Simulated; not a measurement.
# K3GaF6: a trial structure relaxed, part 3 of 3

Where does K3GaF6 go from the start given, structure reported for this formula (Fm-3m, No. 225)?

DFT PBE, scalar-relativistic, plane waves, PAW.

### 4 The relaxation

The input, input.yaml:

```yaml
crystal:
  lattice:
    - [0.0, 4.4180381114, 4.4180381114]
    - [4.4180381114, 0.0, 4.4180381114]
    - [4.4180381114, 4.4180381114, 0.0]
  atoms:
    - { symbol: K, position: [0.25, 0.25, 0.25] }
    - { symbol: K, position: [0.75, 0.75, 0.75] }
    - { symbol: K, position: [0.0, 0.0, 0.0] }
    - { symbol: Ga, position: [0.5, 0.5, 0.5] }
    - { symbol: F, position: [0.7173297189, 0.2826702811, 0.2826702811] }
    - { symbol: F, position: [0.2826702811, 0.7173297189, 0.2826702811] }
    - { symbol: F, position: [0.2826702811, 0.7173297189, 0.7173297189] }
    - { symbol: F, position: [0.7173297189, 0.2826702811, 0.7173297189] }
    - { symbol: F, position: [0.2826702811, 0.2826702811, 0.7173297189] }
    - { symbol: F, position: [0.7173297189, 0.7173297189, 0.2826702811] }
basis:
  ecutwfc: 420
kpoints:
  mp_grid: { grid: [6, 6, 6] }
hamiltonian:
  xc: pbe
scf:
  occupations: { method: gaussian, width: 0.02 }
output:
  forces: true
  stress: true
  eigenvalues: true
relax:
  adjacent_minimum: "off"
  f_tol: 0.01
  max_steps: 80
  cell: { stress_tol: 0.05 }
```

On the command line:

```console
$ dft run input.yaml --threads 1 --pin off --max-ram 2560MiB --backend cpu --events-out ev --progress --plain --runs-dir out
```

What it wrote:

```text
Warning: RAYON_NUM_THREADS=1 ignored (pool sized by the plan → 1); use --threads N
Engine: dft, aarch64-unknown-linux-gnu
Pseudopotentials: kind: paw
Pseudopotential: K, paw, valence charge 9, recommended cutoff 420 eV (normal), K.paw
Pseudopotential: Ga, paw, valence charge 13, recommended cutoff 420 eV (normal), Ga.paw
Pseudopotential: F, paw, valence charge 7, recommended cutoff 420 eV (normal), F.paw
Functional definition: PBE
  parameter kappa = 0.804
  parameter beta = 0.06672455060314922
  exchange = pbe_x(kappa = kappa, mu = beta*pi^2/3)
  correlation = pbe_c(beta = beta)
Crystal: 10 atoms, lattice volume = 172.472 Å³
Basis set: ecut = 420 eV, 3383 PW (Γ), exchange–correlation on 90×90×90 points (8 copies of the dense FFT grid, shifted against one another)
Bands: 51, of which v1, the nominal top of the filled ones, is band 41 counted from 1 (40 counted from 0)
Symmetry: 48 space group operations
Space group: Fm-3m (ITA 225), of the structure as read, at distance tolerance 5.6e-5 Å
k-points: 16 of 216
Non-local potential: K, projectors of the file, l = 0: 3, l = 1: 2, l = 2: 2
Non-local potential: Ga, projectors of the file, l = 0: 2, l = 1: 2, l = 2: 3, l = 3: 1
Non-local potential: F, projectors of the file, l = 0: 2, l = 1: 2, l = 2: 1
PAW form: soft (Blöchl's): semilocal exchange-correlation on the pseudo side does not see the compensation charge
PAW one-centre angular grid: K, 110 points (default); XC on 64 Gauss nodes
PAW one-centre angular grid: Ga, 590 points (default); XC on 64 Gauss nodes
PAW one-centre angular grid: F, 110 points (default); XC on 64 Gauss nodes
Initial density: superposition of atomic densities (neutral atoms: chi_scale 0, normalization atom), corrected by the library's trained network
Initial wavefunctions: pseudopotential atomic-orbital guess
Functional: x = pbe(κ = 0.804, μ = 0.2195149727645171), c = pbe(β = 0.06672455060314922)
SCF iter   1: F=—  HF=-13257.741960 eV  |F-HF|=—  |Δ(HF+E_count)|=         —  Δρ=4.59e-4  dr2=1.17e-4  ethr=1.77e-3  ⟨swp⟩=7.6  Hψ=3807  notcnv=0  defer=3
preconditioner: auto → Resta (q_TF=auto, 2.410 Å⁻¹)  ε∞=2.9  [insulator: Δε(μ)=5.855 eV  Ē_g=18.478 eV  σ=0.020 eV  W_gap=1.00  n_scr=50 (ndim 8)  ℏωp=25.6 eV  f_vac=0.161  D(μ)=0.00/eV (n_scr^D=0)  ε∞_Penn≈2.9]
SCF iter   2: F=—  HF=-13257.742174 eV  |F-HF|=—  |Δ(HF+E_count)|=   2.14e-4  Δρ=2.40e-4  dr2=3.96e-5  ethr=1.42e-7  ⟨swp⟩=2.7  Hψ=1697  notcnv=0  defer=66
SCF iter   3: F=—  HF=-13257.742515 eV  |F-HF|=—  |Δ(HF+E_count)|=   3.41e-4  Δρ=1.38e-4  dr2=1.98e-5  ethr=4.83e-8  ⟨swp⟩=2.0  Hψ=1348  notcnv=0  defer=66
SCF iter   4: F=—  HF=-13257.742513 eV  |F-HF|=—  |Δ(HF+E_count)|=   2.01e-6  Δρ=2.46e-5  dr2=1.34e-6  ethr=2.42e-8  ⟨swp⟩=2.0  Hψ=1027  notcnv=0  defer=66
SCF iter   5: F=—  HF=-13257.742513 eV  |F-HF|=—  |Δ(HF+E_count)|=   1.03e-7  Δρ=1.07e-5  dr2=1.23e-7  ethr=1.63e-9  ⟨swp⟩=2.0  Hψ=1279  notcnv=0  defer=66
SCF iter   6: F=-13257.742513 eV  HF=-13257.742513 eV  |F-HF|=2.85e-8  |Δ(HF+E_count)|=   9.35e-8  Δρ=3.87e-6  dr2=1.64e-8  ethr=1.22e-10  ⟨swp⟩=9.6  Hψ=3808  notcnv=0
SCF 1 converged in 6 iterations: F = -13257.742513 eV  dr2 = 1.64e-8
relax step   1: F+E_penalty+E_count = -13257.74251269 eV  Δ(F+E_penalty+E_count) = +0.000e0 eV  max|allowed force component| = 2.334e-4 eV/Å  Δτ_max = 0.0000 Å  P = +0.390 GPa  Ω = 172.472 Å³  (6 SCF iters, dr2 threshold 1.00e-7 eV, accepted)
Crystal: 10 atoms, lattice volume = 174.091 Å³
Basis set: ecut = 420 eV, 3479 PW (Γ), exchange–correlation on 90×90×90 points (8 copies of the dense FFT grid, shifted against one another)
Initial density: handed on by an earlier stage of this run
Initial wavefunctions: those handed on with the density
iter 1 solved again at ethr=1.44e-6 eV; its pass at ethr=3.10e-3 eV (dr2=1.18e-3 eV) is discarded
SCF iter   1: F=—  HF=-13257.740376 eV  |F-HF|=—  |Δ(HF+E_count)|=         —  Δρ=1.13e-3  dr2=1.46e-3  ethr=1.44e-6  ⟨swp⟩=2.2  Hψ=3255  notcnv=0
preconditioner: auto → Resta (q_TF=auto, 2.407 Å⁻¹)  ε∞=2.9  [insulator: Δε(μ)=5.837 eV  Ē_g=18.446 eV  σ=0.020 eV  W_gap=1.00  n_scr=50 (ndim 8)  ℏωp=25.5 eV  f_vac=0.168  D(μ)=0.00/eV (n_scr^D=0)  ε∞_Penn≈2.9]
SCF iter   2: F=—  HF=-13257.739948 eV  |F-HF|=—  |Δ(HF+E_count)|=   4.28e-4  Δρ=5.53e-4  dr2=2.47e-4  ethr=1.44e-6  ⟨swp⟩=2.0  Hψ=1332  notcnv=0
SCF iter   3: F=—  HF=-13257.740010 eV  |F-HF|=—  |Δ(HF+E_count)|=   6.28e-5  Δρ=2.42e-4  dr2=7.38e-5  ethr=3.01e-7  ⟨swp⟩=3.0  Hψ=1503  notcnv=0
SCF iter   4: F=—  HF=-13257.739987 eV  |F-HF|=—  |Δ(HF+E_count)|=   2.36e-5  Δρ=4.65e-5  dr2=3.08e-6  ethr=9.00e-8  ⟨swp⟩=2.1  Hψ=1243  notcnv=0
SCF iter   5: F=—  HF=-13257.739988 eV  |F-HF|=—  |Δ(HF+E_count)|=   8.83e-7  Δρ=1.52e-5  dr2=2.56e-7  ethr=4.64e-10  ⟨swp⟩=4.7  Hψ=3943  notcnv=0
SCF iter   6: F=-13257.739987 eV  HF=-13257.739987 eV  |F-HF|=1.11e-8  |Δ(HF+E_count)|=   1.29e-7  Δρ=5.13e-6  dr2=2.51e-8  ethr=3.12e-10  ⟨swp⟩=4.4  Hψ=2740  notcnv=0
SCF 2 converged in 6 iterations: F = -13257.739987 eV  dr2 = 2.51e-8
relax step   2: F+E_penalty+E_count = -13257.73998742 eV  Δ(F+E_penalty+E_count) = +2.525e-3 eV  max|allowed force component| = 2.661e-2 eV/Å  Δτ_max = 0.0050 Å  P = +0.043 GPa  Ω = 174.091 Å³  energy of the carried Pulay correction = -4.300e-3 eV  (6 SCF iters, dr2 threshold 3.81e-7 eV, accepted)
Crystal: 10 atoms, lattice volume = 174.020 Å³
iter 1 solved again at ethr=3.24e-8 eV; its pass at ethr=3.10e-3 eV (dr2=2.66e-5 eV) is discarded
SCF iter   1: F=—  HF=-13257.740292 eV  |F-HF|=—  |Δ(HF+E_count)|=         —  Δρ=2.43e-4  dr2=3.07e-5  ethr=3.24e-8  ⟨swp⟩=2.0  Hψ=2674  notcnv=0
preconditioner: auto → Resta (q_TF=auto, 2.407 Å⁻¹)  ε∞=2.9  [insulator: Δε(μ)=5.812 eV  Ē_g=18.444 eV  σ=0.020 eV  W_gap=1.00  n_scr=50 (ndim 8)  ℏωp=25.5 eV  f_vac=0.167  D(μ)=0.00/eV (n_scr^D=0)  ε∞_Penn≈2.9]
SCF iter   2: F=—  HF=-13257.740288 eV  |F-HF|=—  |Δ(HF+E_count)|=   3.66e-6  Δρ=1.14e-4  dr2=3.94e-6  ethr=3.24e-8  ⟨swp⟩=2.0  Hψ=1136  notcnv=0
SCF iter   3: F=—  HF=-13257.740288 eV  |F-HF|=—  |Δ(HF+E_count)|=   6.12e-8  Δρ=5.27e-5  dr2=8.00e-7  ethr=4.80e-9  ⟨swp⟩=2.2  Hψ=1129  notcnv=0
SCF iter   4: F=-13257.740288 eV  HF=-13257.740288 eV  |F-HF|=2.45e-8  |Δ(HF+E_count)|=   4.39e-8  Δρ=4.29e-6  dr2=2.36e-8  ethr=5.40e-11  ⟨swp⟩=3.8  Hψ=3481  notcnv=0
SCF 3 converged in 4 iterations: F = -13257.740288 eV  dr2 = 2.36e-8
relax step   3: F+E_penalty+E_count = -13257.74028810 eV  Δ(F+E_penalty+E_count) = -3.007e-4 eV  max|allowed force component| = 4.453e-3 eV/Å  Δτ_max = 0.0013 Å  P = +0.013 GPa  Ω = 174.020 Å³  energy of the carried Pulay correction = -4.111e-3 eV  (4 SCF iters, dr2 threshold 4.43e-8 eV, accepted)
Initial wavefunctions: pseudopotential atomic-orbital guess (no wavefunctions were taken with the density)
iter 1 solved again at ethr=3.53e-8 eV; its pass at ethr=3.10e-3 eV (dr2=2.90e-5 eV) is discarded
SCF iter   1: F=—  HF=-13257.742954 eV  |F-HF|=—  |Δ(HF+E_count)|=         —  Δρ=1.62e-4  dr2=2.55e-6  ethr=3.53e-8  ⟨swp⟩=3.2  Hψ=6085  notcnv=0
preconditioner: auto → Resta (q_TF=auto, 2.407 Å⁻¹)  ε∞=2.9  [insulator: Δε(μ)=5.815 eV  Ē_g=18.445 eV  σ=0.020 eV  W_gap=1.00  n_scr=50 (ndim 8)  ℏωp=25.5 eV  f_vac=0.167  D(μ)=0.00/eV (n_scr^D=0)  ε∞_Penn≈2.9]
SCF iter   2: F=—  HF=-13257.744185 eV  |F-HF|=—  |Δ(HF+E_count)|=   1.23e-3  Δρ=7.85e-5  dr2=7.51e-7  ethr=3.10e-9  ⟨swp⟩=2.0  Hψ=1440  notcnv=0
SCF iter   3: F=—  HF=-13257.744485 eV  |F-HF|=—  |Δ(HF+E_count)|=   3.00e-4  Δρ=3.47e-5  dr2=9.91e-8  ethr=9.16e-10  ⟨swp⟩=2.6  Hψ=1358  notcnv=0
SCF iter   4: F=—  HF=-13257.744555 eV  |F-HF|=—  |Δ(HF+E_count)|=   7.00e-5  Δρ=1.30e-6  dr2=1.38e-9  ethr=1.21e-10  ⟨swp⟩=2.0  Hψ=1328  notcnv=0
SCF iter   5: F=—  HF=-13257.744555 eV  |F-HF|=—  |Δ(HF+E_count)|=   1.19e-8  Δρ=3.40e-7  dr2=2.05e-10  ethr=1.69e-12  ⟨swp⟩=2.0  Hψ=1424  notcnv=0
SCF iter   6: F=-13257.744555 eV  HF=-13257.744555 eV  |F-HF|=3.46e-11  |Δ(HF+E_count)|=   1.26e-9  Δρ=1.17e-7  dr2=3.29e-11  ethr=1.00e-12  ⟨swp⟩=4.4  Hψ=2744  notcnv=0
SCF 4 converged in 6 iterations: F = -13257.744555 eV  dr2 = 3.29e-11
relax step   4: F+E_penalty+E_count = -13257.74455525 eV  Δ(F+E_penalty+E_count) = -4.267e-3 eV  max|allowed force component| = 4.499e-3 eV/Å  Δτ_max = 0.0000 Å  P = +0.065 GPa  Ω = 174.020 Å³  stress off target by 6.52e-2 GPa  SCF on the basis re-selected at this cell (its energy is not comparable with the rows above)  (6 SCF iters)
basis re-selected at this cell: Δ(F+E_penalty+E_count) = -4.267e-3 eV, ΔP = +0.052 GPa vs the last step (what re-selecting the basis moved, of the pressure what is left beyond the Pulay correction that the steps carried, after the strain that the cell walked since its last selection, with what the two solves' SCF thresholds leave and, on support functions, any second-order correction that the steps lacked; it is no measure of the basis error at this ecutwfc). This SCF's stress stands 6.52e-2 GPa from its target on what of the cell is left free (relax.cell.stress_tol is 5.00e-2 GPa) and its largest allowed force component is 4.50e-3 eV/Å (relax.f_tol is 1.00e-2 eV/Å): not within both, so this SCF does not close the relaxation
Crystal: 10 atoms, lattice volume = 174.242 Å³
iter 1 solved again at ethr=2.14e-8 eV; its pass at ethr=3.10e-3 eV (dr2=1.76e-5 eV) is discarded
SCF iter   1: F=—  HF=-13257.743883 eV  |F-HF|=—  |Δ(HF+E_count)|=         —  Δρ=1.05e-4  dr2=1.95e-5  ethr=2.14e-8  ⟨swp⟩=2.2  Hψ=3066  notcnv=0
preconditioner: auto → Resta (q_TF=auto, 2.406 Å⁻¹)  ε∞=2.9  [insulator: Δε(μ)=5.810 eV  Ē_g=18.439 eV  σ=0.020 eV  W_gap=1.00  n_scr=50 (ndim 8)  ℏωp=25.5 eV  f_vac=0.166  D(μ)=0.00/eV (n_scr^D=0)  ε∞_Penn≈2.9]
SCF iter   2: F=—  HF=-13257.743879 eV  |F-HF|=—  |Δ(HF+E_count)|=   3.57e-6  Δρ=5.23e-5  dr2=4.04e-6  ethr=2.14e-8  ⟨swp⟩=2.0  Hψ=1280  notcnv=0
SCF iter   3: F=—  HF=-13257.744007 eV  |F-HF|=—  |Δ(HF+E_count)|=   1.28e-4  Δρ=2.16e-5  dr2=1.10e-6  ethr=4.92e-9  ⟨swp⟩=3.0  Hψ=1664  notcnv=0
SCF iter   4: F=—  HF=-13257.744007 eV  |F-HF|=—  |Δ(HF+E_count)|=   3.76e-7  Δρ=6.60e-6  dr2=5.62e-8  ethr=1.34e-9  ⟨swp⟩=2.1  Hψ=1264  notcnv=0
SCF iter   5: F=-13257.744007 eV  HF=-13257.744007 eV  |F-HF|=1.36e-9  |Δ(HF+E_count)|=   1.99e-8  Δρ=8.16e-7  dr2=1.02e-9  ethr=1.30e-11  ⟨swp⟩=4.5  Hψ=2589  notcnv=0
SCF 5 converged in 5 iterations: F = -13257.744007 eV  dr2 = 1.02e-9
relax step   5: F+E_penalty+E_count = -13257.74400687 eV  Δ(F+E_penalty+E_count) = +5.484e-4 eV  max|allowed force component| = 5.658e-5 eV/Å  Δτ_max = 0.0003 Å  P = +0.006 GPa  Ω = 174.242 Å³  energy of the carried Pulay correction = -5.940e-4 eV  (5 SCF iters, dr2 threshold 1.06e-8 eV, accepted)
iter 1 solved again at ethr=2.72e-8 eV; its pass at ethr=3.10e-3 eV (dr2=2.23e-5 eV) is discarded
SCF iter   1: F=—  HF=-13257.744470 eV  |F-HF|=—  |Δ(HF+E_count)|=         —  Δρ=1.11e-5  dr2=3.17e-8  ethr=2.72e-8  ⟨swp⟩=3.4  Hψ=6101  notcnv=0
preconditioner: auto → Resta (q_TF=auto, 2.406 Å⁻¹)  ε∞=2.9  [insulator: Δε(μ)=5.808 eV  Ē_g=18.439 eV  σ=0.020 eV  W_gap=1.00  n_scr=50 (ndim 8)  ℏωp=25.5 eV  f_vac=0.166  D(μ)=0.00/eV (n_scr^D=0)  ε∞_Penn≈2.9]
SCF iter   2: F=—  HF=-13257.744594 eV  |F-HF|=—  |Δ(HF+E_count)|=   1.24e-4  Δρ=5.12e-6  dr2=8.75e-9  ethr=3.87e-11  ⟨swp⟩=2.0  Hψ=1455  notcnv=0
SCF iter   3: F=—  HF=-13257.744594 eV  |F-HF|=—  |Δ(HF+E_count)|=   9.55e-9  Δρ=1.44e-6  dr2=6.20e-10  ethr=1.07e-11  ⟨swp⟩=2.1  Hψ=1284  notcnv=0
SCF iter   4: F=-13257.744594 eV  HF=-13257.744594 eV  |F-HF|=4.00e-11  |Δ(HF+E_count)|=  9.46e-10  Δρ=2.39e-7  dr2=6.47e-11  ethr=1.00e-12  ⟨swp⟩=5.1  Hψ=3005  notcnv=0
SCF 6 converged in 4 iterations: F = -13257.744594 eV  dr2 = 6.47e-11
relax step   6: F+E_penalty+E_count = -13257.74459408 eV  Δ(F+E_penalty+E_count) = -5.872e-4 eV  max|allowed force component| = 7.590e-5 eV/Å  Δτ_max = 0.0000 Å  P = +0.009 GPa  Ω = 174.242 Å³  stress off target by 9.10e-3 GPa  SCF on the basis re-selected at this cell (its energy is not comparable with the rows above)  (4 SCF iters)
basis re-selected at this cell: Δ(F+E_penalty+E_count) = -5.872e-4 eV, ΔP = +0.004 GPa vs the last step (what re-selecting the basis moved, of the pressure what is left beyond the Pulay correction that the steps carried, after the strain that the cell walked since its last selection, with what the two solves' SCF thresholds leave and, on support functions, any second-order correction that the steps lacked; it is no measure of the basis error at this ecutwfc). This SCF's stress stands 9.10e-3 GPa from its target on what of the cell is left free (relax.cell.stress_tol is 5.00e-2 GPa) and its largest allowed force component is 7.59e-5 eV/Å (relax.f_tol is 1.00e-2 eV/Å): within both
SCF converged after 4 iterations
Free energy (F): -13257.744594 eV
Harris-Foulkes:  -13257.744594 eV  (|F-HF|=4.00e-11)
Internal energy: -13257.744594 eV  (E = F + TS)
E sigma→0 (E₀):  -13257.744594 eV
Fermi energy:    3.906898 eV
--- Per-component energies (eV) ---
  E_band       = -632.136803
  E_kinetic    = 2118.800350
  E_local      = -8300.524071  (includes V_loc(G=0)·N_el)
  E_nonlocal   = 914.056108
  E_hartree    = 3359.296186
  E_xc         = -953.323189
  E_vxc        = -1166.640904  (∫ρ·V_xc dr)
  E_paw        = -5550.467103  (= ΣΔE_a)
  E_vpaw       = -916.432865  (= ΣTr[D̂ρ^β])
  E_aug_tail   = 0.012243  (compensation charges beyond the density's cutoff)
  E_ewald      = -4845.595118
  E_smearing   = -0.000000  (= −TS)
  E_closure    = 0.000000  (closes the sum)
  Σ components = -13257.744594   (vs F -13257.744594, Δ=0.00e0)
--- Forces (eV/Å), atoms counted from 1 ---
  atom   1  K      0.00000000     0.00000000    -0.00000000
  atom   2  K     -0.00000000    -0.00000000     0.00000000
  atom   3  K     -0.00000000    -0.00000000     0.00000000
  atom   4  Ga     0.00000000    -0.00000000    -0.00000000
  atom   5  F     -0.00007590     0.00000000     0.00000000
  atom   6  F     -0.00000000    -0.00007590    -0.00000000
  atom   7  F      0.00007590    -0.00000000    -0.00000000
  atom   8  F      0.00000000     0.00007590     0.00000000
  atom   9  F     -0.00000000     0.00000000    -0.00007590
  atom  10  F      0.00000000    -0.00000000     0.00007590
  max |Σ_I F_I| component: 7.18e-19 eV/Å
--- Stress (GPa, compression-positive) ---
        0.009099      -0.000000      -0.000000
       -0.000000       0.009099       0.000000
       -0.000000      -0.000000       0.009099
  P = ⅓ Tr σ = 0.0091 GPa (0.091 kbar)
--- Band table (eV; the first three rows and the last of 16) ---
  k-point 0: bands = ["-25.6421", "-25.6309", "-24.3693", "-19.0075", "-18.5475", "-18.5475", "-18.5475", "-18.4516", "-18.4516", "-9.7555", "-9.7555", "-9.7555", "-9.6983", "-9.6983", "-9.1409", "-9.1409", "-9.1409", "-9.1029", "-9.1029", "-9.1029", "-7.9399", "-7.9399", "-7.9399", "-3.3539", "-1.1766", "-1.1766", "-1.1766", "-0.3728", "-0.3728", "-0.3728", "0.3914", "0.3914", "0.4926", "0.4926", "0.4926", "0.5606", "0.5606", "0.5606", "1.0031", "1.0031", "1.0031", "6.8106", "10.3539", "10.3539", "10.5835", "10.7868", "10.7868", "10.7868", "11.3914", "11.3914", "11.3914"]
  k-point 1: bands = ["-25.6412", "-25.6315", "-24.3693", "-19.0146", "-18.5434", "-18.5434", "-18.5420", "-18.4561", "-18.4561", "-9.7548", "-9.7548", "-9.7536", "-9.7063", "-9.7063", "-9.1369", "-9.1369", "-9.1349", "-9.1028", "-9.1028", "-9.0961", "-7.9528", "-7.9256", "-7.9256", "-3.2855", "-1.2416", "-1.2163", "-1.2163", "-0.3712", "-0.3453", "-0.3453", "0.4029", "0.4029", "0.4594", "0.4594", "0.4600", "0.5089", "0.5824", "0.5824", "0.9750", "0.9750", "0.9856", "7.0854", "10.3848", "10.4698", "10.4698", "10.8933", "10.9084", "10.9084", "11.2082", "11.3854", "11.3854"]
  k-point 2: bands = ["-25.6387", "-25.6332", "-24.3693", "-19.0286", "-18.5335", "-18.5335", "-18.5313", "-18.4668", "-18.4668", "-9.7536", "-9.7536", "-9.7499", "-9.7216", "-9.7216", "-9.1263", "-9.1263", "-9.1176", "-9.1054", "-9.1054", "-9.0884", "-7.9772", "-7.8973", "-7.8973", "-3.1352", "-1.3857", "-1.2916", "-1.2916", "-0.3580", "-0.2794", "-0.2794", "0.2564", "0.3353", "0.3353", "0.4761", "0.4761", "0.5453", "0.6158", "0.6158", "0.9201", "0.9201", "0.9456", "7.7920", "9.8194", "10.7727", "10.7727", "10.8705", "11.1813", "11.1813", "11.1834", "11.3410", "11.3410"]
  k-point 15: bands = ["-25.6364", "-25.6346", "-24.3694", "-19.0222", "-18.5516", "-18.5506", "-18.5351", "-18.4602", "-18.4493", "-9.7501", "-9.7497", "-9.7487", "-9.7148", "-9.7030", "-9.1322", "-9.1244", "-9.1197", "-9.0956", "-9.0792", "-9.0753", "-7.9416", "-7.9390", "-7.9213", "-3.2244", "-1.3261", "-1.1677", "-1.1594", "-0.4418", "-0.2482", "-0.1282", "0.2628", "0.3465", "0.3849", "0.3860", "0.3996", "0.4109", "0.4626", "0.5528", "0.7480", "0.8313", "0.9491", "8.7531", "9.6161", "10.0891", "10.3961", "11.0747", "11.3230", "11.6043", "11.7935", "11.8235", "12.2083"]
--- Relaxed structure (4 steps of the walk, 4 accepted, 2 SCFs on fresh bases) ---
  F+E_penalty+E_count = -13257.74459408 eV   max|allowed force component| = 7.590e-5 eV/Å   (the final SCF, on the basis selected at the relaxed cell)
  cell:  # Å, volume = 174.2425 Å³
    - [-1.4649194594574822e-34, 4.433105124604581, 4.433105124604581]
    - [4.433105124604581, 1.3056890834294948e-34, 4.433105124604581]
    - [4.433105124604581, 4.433105124604581, -2.86614676850377e-35]
  atoms:
    - { symbol: K, position: [0.25, 0.25, 0.25] }
    - { symbol: K, position: [0.75, 0.75, 0.75] }
    - { symbol: K, position: [4.9080707098827086e-21, 6.755801133045851e-34, 1.472421212964998e-20] }
    - { symbol: Ga, position: [0.5, 0.5, 0.5] }
    - { symbol: F, position: [0.7168855035256326, 0.28311449647436737, 0.28311449647436737] }
    - { symbol: F, position: [0.28311449647436737, 0.7168855035256326, 0.28311449647436737] }
    - { symbol: F, position: [0.2831144964743675, 0.7168855035256325, 0.7168855035256325] }
    - { symbol: F, position: [0.7168855035256325, 0.2831144964743675, 0.7168855035256325] }
    - { symbol: F, position: [0.28311449647436737, 0.28311449647436737, 0.7168855035256326] }
    - { symbol: F, position: [0.7168855035256325, 0.7168855035256325, 0.2831144964743675] }
```

It took 39 s on 1 thread of Arm Neoverse V2, shared host; peak memory 0.47 GiB.

Relaxation path:

| step | energy from step 1 (eV/cell) | largest force component (eV/Å) | pressure (GPa) | volume (Å³) |
| --- | --- | --- | --- | --- |
| 1 | 0.0000 | 0.0002 | 0.39 | 172.47 |
| 2 | 0.0025 | 0.0266 | 0.04 | 174.09 |
| 3 | 0.0022 | 0.0045 | 0.01 | 174.02 |
| 4 | -0.0020 | 0.0045 | 0.07 | 174.02 |
| 5 | -0.0015 | 0.0001 | 0.01 | 174.24 |
| 6 | -0.0021 | 0.0001 | 0.01 | 174.24 |

Step 1 is the start. Steps 4, 6 each repeat the geometry before them on a plane-wave basis chosen anew, so the energy can jump there without any move. The walk judges its steps with a correction for the finite basis (Pulay term) that this column leaves out, so accepted steps can climb here and lower ones be refused.

Lengths and angles in the start's conventional setting:

|  | before | after | change |
| --- | --- | --- | --- |
| a (Å) | 8.836 | 8.866 | +0.3 % |
| b (Å) | 8.836 | 8.866 | +0.3 % |
| c (Å) | 8.836 | 8.866 | +0.3 % |
| volume (Å³/atom) | 17.25 | 17.42 | +1.0 % |
| shortest distance (Å) | 1.920 | 1.923 | +0.1 % |
| space group (0.01 Å) | Fm-3m | Fm-3m | same |

The run keeps the 48 symmetry operations of the start, so it could not have lowered the symmetry.

### 5 Results

This closing draws on all 3 parts. Changes of volume or cell count from the first structure of part 1.

Formation energies count from the elements, computed with the same settings in runs not shown here.

```
                          quantity                                                                      value
               cell (conventional)  a = 8.866 Å, b = 8.866 Å, c = 8.866 Å, α = 90.00°, β = 90.00°, γ = 90.00°
                       space group                                                            Fm-3m (No. 225)
                            volume                                                              17.42 Å³/atom
                   gap on the mesh                                                                    5.81 eV
formation energy from the elements                                                             -2.781 eV/atom
```

What this shows: The space group stayed Fm-3m, and from the first guess the volume went from 16.26 to 17.42 Å³/atom. With -2.78 eV/atom it lies under the elements, which doesn't yet make it stable against other compounds of them.

The gaps are Kohn-Sham values of a semilocal functional, not quasiparticle or optical gaps. Such gaps usually fall short of the measured ones.
